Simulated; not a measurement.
# CaAlSiH: a line through a two-coordinate scan, part 2 of 2

How does the energy of CaAlSiH (P3m1, No. 156; 4 atoms in the cell) vary with amplitude of mode 5 (182 cm⁻¹), at amplitude of mode 11 (749 cm⁻¹) = −0.19 Å?

DFT PBEsol, scalar-relativistic, plane waves, PAW.

### Step 7. Grid point (0.134 Å, −0.19 Å)

input.yaml

```yaml
crystal:
  lattice:
    - [4.1231916073, 0.0, 0.0]
    - [-2.0615958037, 3.5707886766, 0.0]
    - [0.0, 0.0, 4.5518143652]
  atoms:
    - { symbol: Ca, position: [1.0189149322, 0.0378298644, 0.0047868155] }
    - { symbol: Al, position: [0.653842719, 0.3076854379, 0.4620182021] }
    - { symbol: Si, position: [0.3197181709, 0.6394363418, 0.5655950739] }
    - { symbol: H, position: [0.6372212516, 0.2744425031, 0.0742999084] }
basis:
  ecutwfc: 520.0
kpoints:
  mp_grid: { grid: [9, 9, 8] }
hamiltonian:
  xc: pbesol
scf:
  occupations: { method: gaussian, width: 0.03 }
output:
  forces: true
  stress: true
  eigenvalues: true
```

Command:

```
$ dft run input.yaml --threads 1 --pin off --max-ram 2048MiB --backend cpu --events-out ev --progress --plain --runs-dir out
```

The program printed, cut to the lines that bear on the results:

```text
Warning: RAYON_NUM_THREADS=1 ignored (pool sized by the plan → 1); use --threads N
[...]
Pseudopotentials: kind: paw
Pseudopotential: Ca, paw, valence charge 10, recommended cutoff 420 eV (normal), Ca.paw
Pseudopotential: Al, paw, valence charge 3, recommended cutoff 420 eV (normal), Al.paw
Pseudopotential: Si, paw, valence charge 4, recommended cutoff 420 eV (normal), Si.paw
Pseudopotential: H, paw, valence charge 1, recommended cutoff 420 eV (normal), H.paw
Functional definition: PBEsol
[...]
Crystal: 4 atoms, lattice volume = 67.017 Å³
Basis set: ecut = 520 eV, 1847 PW (Γ), exchange–correlation on 64×64×72 points (8 copies of the dense FFT grid, shifted against one another)
Bands: 13, of which v1, the nominal top of the filled ones, is band 9 counted from 1 (8 counted from 0)
Symmetry: 2 space group operations
Space group: Cm (ITA 8), of the structure as read, at distance tolerance 4.1e-5 Å
[...]
SCF iter   6: F=-2956.990772 eV  HF=-2956.990772 eV  |F-HF|=1.25e-9  |Δ(HF+E_count)|=   7.46e-8  Δρ=7.95e-6  dr2=3.58e-8  ethr=5.56e-10  ⟨swp⟩=5.1  Hψ=11994  notcnv=0
[...]
SCF converged after 6 iterations
Free energy (F): -2956.990772 eV
[...]
E sigma→0 (E₀):  -2956.990772 eV
Fermi energy:    7.193798 eV
[...]
--- Forces (eV/Å), atoms counted from 1 ---
  atom   1  Ca     0.00000000    -0.68823451     0.00154604
  atom   2  Al    -0.00000000     0.18584572    -0.02475085
  atom   3  Si    -0.00000000     0.21819277    -0.05606572
  atom   4  H     -0.00000000     0.28416560     0.07931945
[...]
--- Stress (GPa, compression-positive) ---
        1.441387       0.000000       0.000000
        0.000000       0.618389      -1.154369
        0.000000      -1.154370       0.552777
  P = ⅓ Tr σ = 0.8709 GPa (8.709 kbar)
--- Band table (eV; the first three rows and the last of 185) ---
  k-point 0: bands = ["-33.5927", "-14.7715", "-14.6677", "-14.6667", "-2.9636", "2.6914", "5.3197", "6.1163", "6.1859", "8.3812", "9.5848", "9.7860", "10.6230"]
[...]
```

It took 28 s on 1 thread of Arm Neoverse V1, shared host; peak memory 0.53 GiB.

On the map this point reads 0.099 eV.

### Step 8. Grid point (0.267 Å, −0.19 Å)

input.yaml

```yaml
crystal:
  lattice:
    - [4.1231916073, 0.0, 0.0]
    - [-2.0615958037, 3.5707886766, 0.0]
    - [0.0, 0.0, 4.5518143652]
  atoms:
    - { symbol: Ca, position: [1.0376082815, 0.075216563, 0.0047868155] }
    - { symbol: Al, position: [0.6408451691, 0.2816903383, 0.4620182021] }
    - { symbol: Si, position: [0.3056361469, 0.6112722938, 0.5655950739] }
    - { symbol: H, position: [0.6342405782, 0.2684811564, 0.0742999084] }
basis:
  ecutwfc: 520.0
kpoints:
  mp_grid: { grid: [9, 9, 8] }
hamiltonian:
  xc: pbesol
scf:
  occupations: { method: gaussian, width: 0.03 }
output:
  forces: true
  stress: true
  eigenvalues: true
```

Command:

```
$ dft run input.yaml --threads 1 --pin off --max-ram 2048MiB --backend cpu --events-out ev --progress --plain --runs-dir out
```

The program printed, cut to the lines that bear on the results:

```text
Warning: RAYON_NUM_THREADS=1 ignored (pool sized by the plan → 1); use --threads N
[...]
Pseudopotentials: kind: paw
Pseudopotential: Ca, paw, valence charge 10, recommended cutoff 420 eV (normal), Ca.paw
Pseudopotential: Al, paw, valence charge 3, recommended cutoff 420 eV (normal), Al.paw
Pseudopotential: Si, paw, valence charge 4, recommended cutoff 420 eV (normal), Si.paw
Pseudopotential: H, paw, valence charge 1, recommended cutoff 420 eV (normal), H.paw
Functional definition: PBEsol
[...]
Crystal: 4 atoms, lattice volume = 67.017 Å³
Basis set: ecut = 520 eV, 1847 PW (Γ), exchange–correlation on 64×64×72 points (8 copies of the dense FFT grid, shifted against one another)
Bands: 13, of which v1, the nominal top of the filled ones, is band 9 counted from 1 (8 counted from 0)
Symmetry: 2 space group operations
Space group: Cm (ITA 8), of the structure as read, at distance tolerance 4.1e-5 Å
[...]
SCF iter   6: F=-2956.778785 eV  HF=-2956.778785 eV  |F-HF|=1.07e-8  |Δ(HF+E_count)|=   2.72e-7  Δρ=8.88e-6  dr2=5.11e-8  ethr=5.56e-10  ⟨swp⟩=3.0  Hψ=10299  notcnv=0
[...]
SCF converged after 6 iterations
Free energy (F): -2956.778785 eV
[...]
E sigma→0 (E₀):  -2956.778785 eV
Fermi energy:    7.006021 eV
[...]
--- Forces (eV/Å), atoms counted from 1 ---
  atom   1  Ca     0.00000000    -1.32355376     0.12917962
  atom   2  Al    -0.00000000     0.30552042    -0.00223764
  atom   3  Si    -0.00000000     0.77587476    -0.26710008
  atom   4  H     -0.00000000     0.24213027     0.14016846
[...]
--- Stress (GPa, compression-positive) ---
        3.587619       0.000000       0.000000
        0.000000       1.502621      -2.305332
        0.000000      -2.305332       3.061137
  P = ⅓ Tr σ = 2.7171 GPa (27.171 kbar)
--- Band table (eV; the first three rows and the last of 185) ---
  k-point 0: bands = ["-33.5254", "-14.7251", "-14.6151", "-14.6136", "-2.9674", "2.5774", "5.3049", "6.1089", "6.3167", "8.0019", "9.6294", "9.7849", "10.4964"]
[...]
```

Run time: 29 s. Hardware: 1 thread of Arm Neoverse V1, shared host; peak memory 0.53 GiB.

That is 0.311 eV from the zero.

### Step 9. What came out

The summary covers parts 1 to 2.

```
amplitude of mode 5 (182 cm⁻¹), largest displacement (Å)  step  energy (eV)  slope (eV per Å)  pressure (GPa)  band gap on the k-mesh (eV)  largest force on an atom (eV/Å)
                                                  −0.267     3        0.350             −2.42            1.72                         0.00                             1.28
                                                  −0.134     4        0.114             −1.16            0.36                         0.00                             0.54
                                                   0.000     5        0.034             −0.06            0.07                         0.23                             0.35
                                                   0.134     7        0.099              1.03            0.87                         0.43                             0.69
                                                   0.267     8        0.311              2.16            2.72                         0.63                             1.33
```

Energies count from the relaxed high-symmetry cell. Slopes come from the forces (and the stress, where the cell changes), not from differences of energies.

```tsv
run	outcome
step 6, run with ecutwfc 350 eV (against step 5)	+5.6 meV/atom
```

What this shows: The lowest point of the line is at 0.000 Å, 0.034 eV from the zero. Energies and slopes round the minimum, fitted together, put the minimum at 0.0067 Å, with a curvature of about 8 eV per Å². The highest point computed, at −0.267 Å, lies 0.316 eV above the lowest. The gap on the mesh reads zero on part of the line; semilocal functionals close small gaps early. This is one cut through a surface in two coordinates; the map's lowest point lies off it. The gap on the mesh closes on part of the grid.
